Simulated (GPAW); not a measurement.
Runs of GPAW 26.7.0 on CdF2. It takes space group Fm-3m (No. 225, cubic). The conventional cell has a = 5.388 Å, b = 5.388 Å, c = 5.388 Å, α = 90.00°, β = 90.00°, γ = 90.00°. Around Cd (site symmetry m-3m) lie 8 F at 2.33 Å. F (site symmetry -43m) is surrounded by 4 Cd at 2.33 Å. 

```tsv
level	gap on the mesh (eV)	pressure (GPa)	relaxed volume (Å³/atom)
PBEsol+D3(BJ)+ATM	3.04	0.1	12.61
PBEsol	(b)	0.1	12.78
PBEsol+D3	3.03	0.1	12.67
PBEsol+D4	3.04	0.1	(a)
PBEsol+D3(BJ)	3.05	0.2	12.58
```

Alike in all rows: task relaxation of cell and atoms; potentials or basis PAW data sets generated in the run's folder for this functional, pw; no spin polarisation; cell relaxed; k mesh 9 × 9 × 9; cutoff (eV) 800; smearing fermi-dirac 0.05 eV.

Estimate the missing entries.

(a) 12.64; (b) 3.00.

Caveats: the real-space grid changes only in steps as the cell moves; an odd mesh through Γ misses points on the zone boundary, where band edges often lie.

A k mesh can miss the band edges, and the runs leave out spin-orbit coupling on Cd.

Cost: 5 timed runs behind this (inputs of 3 atoms) needed 40 to 83 s of wall time each (median 46 s), on one thread of Intel Xeon 6975P-C (Granite Rapids). For example: PBEsol cell relaxation, 40 s; PBEsol+D4 cell relaxation, 83 s. Each time covers all that its run computed. The hosts were shared with other jobs, which can slow a run.
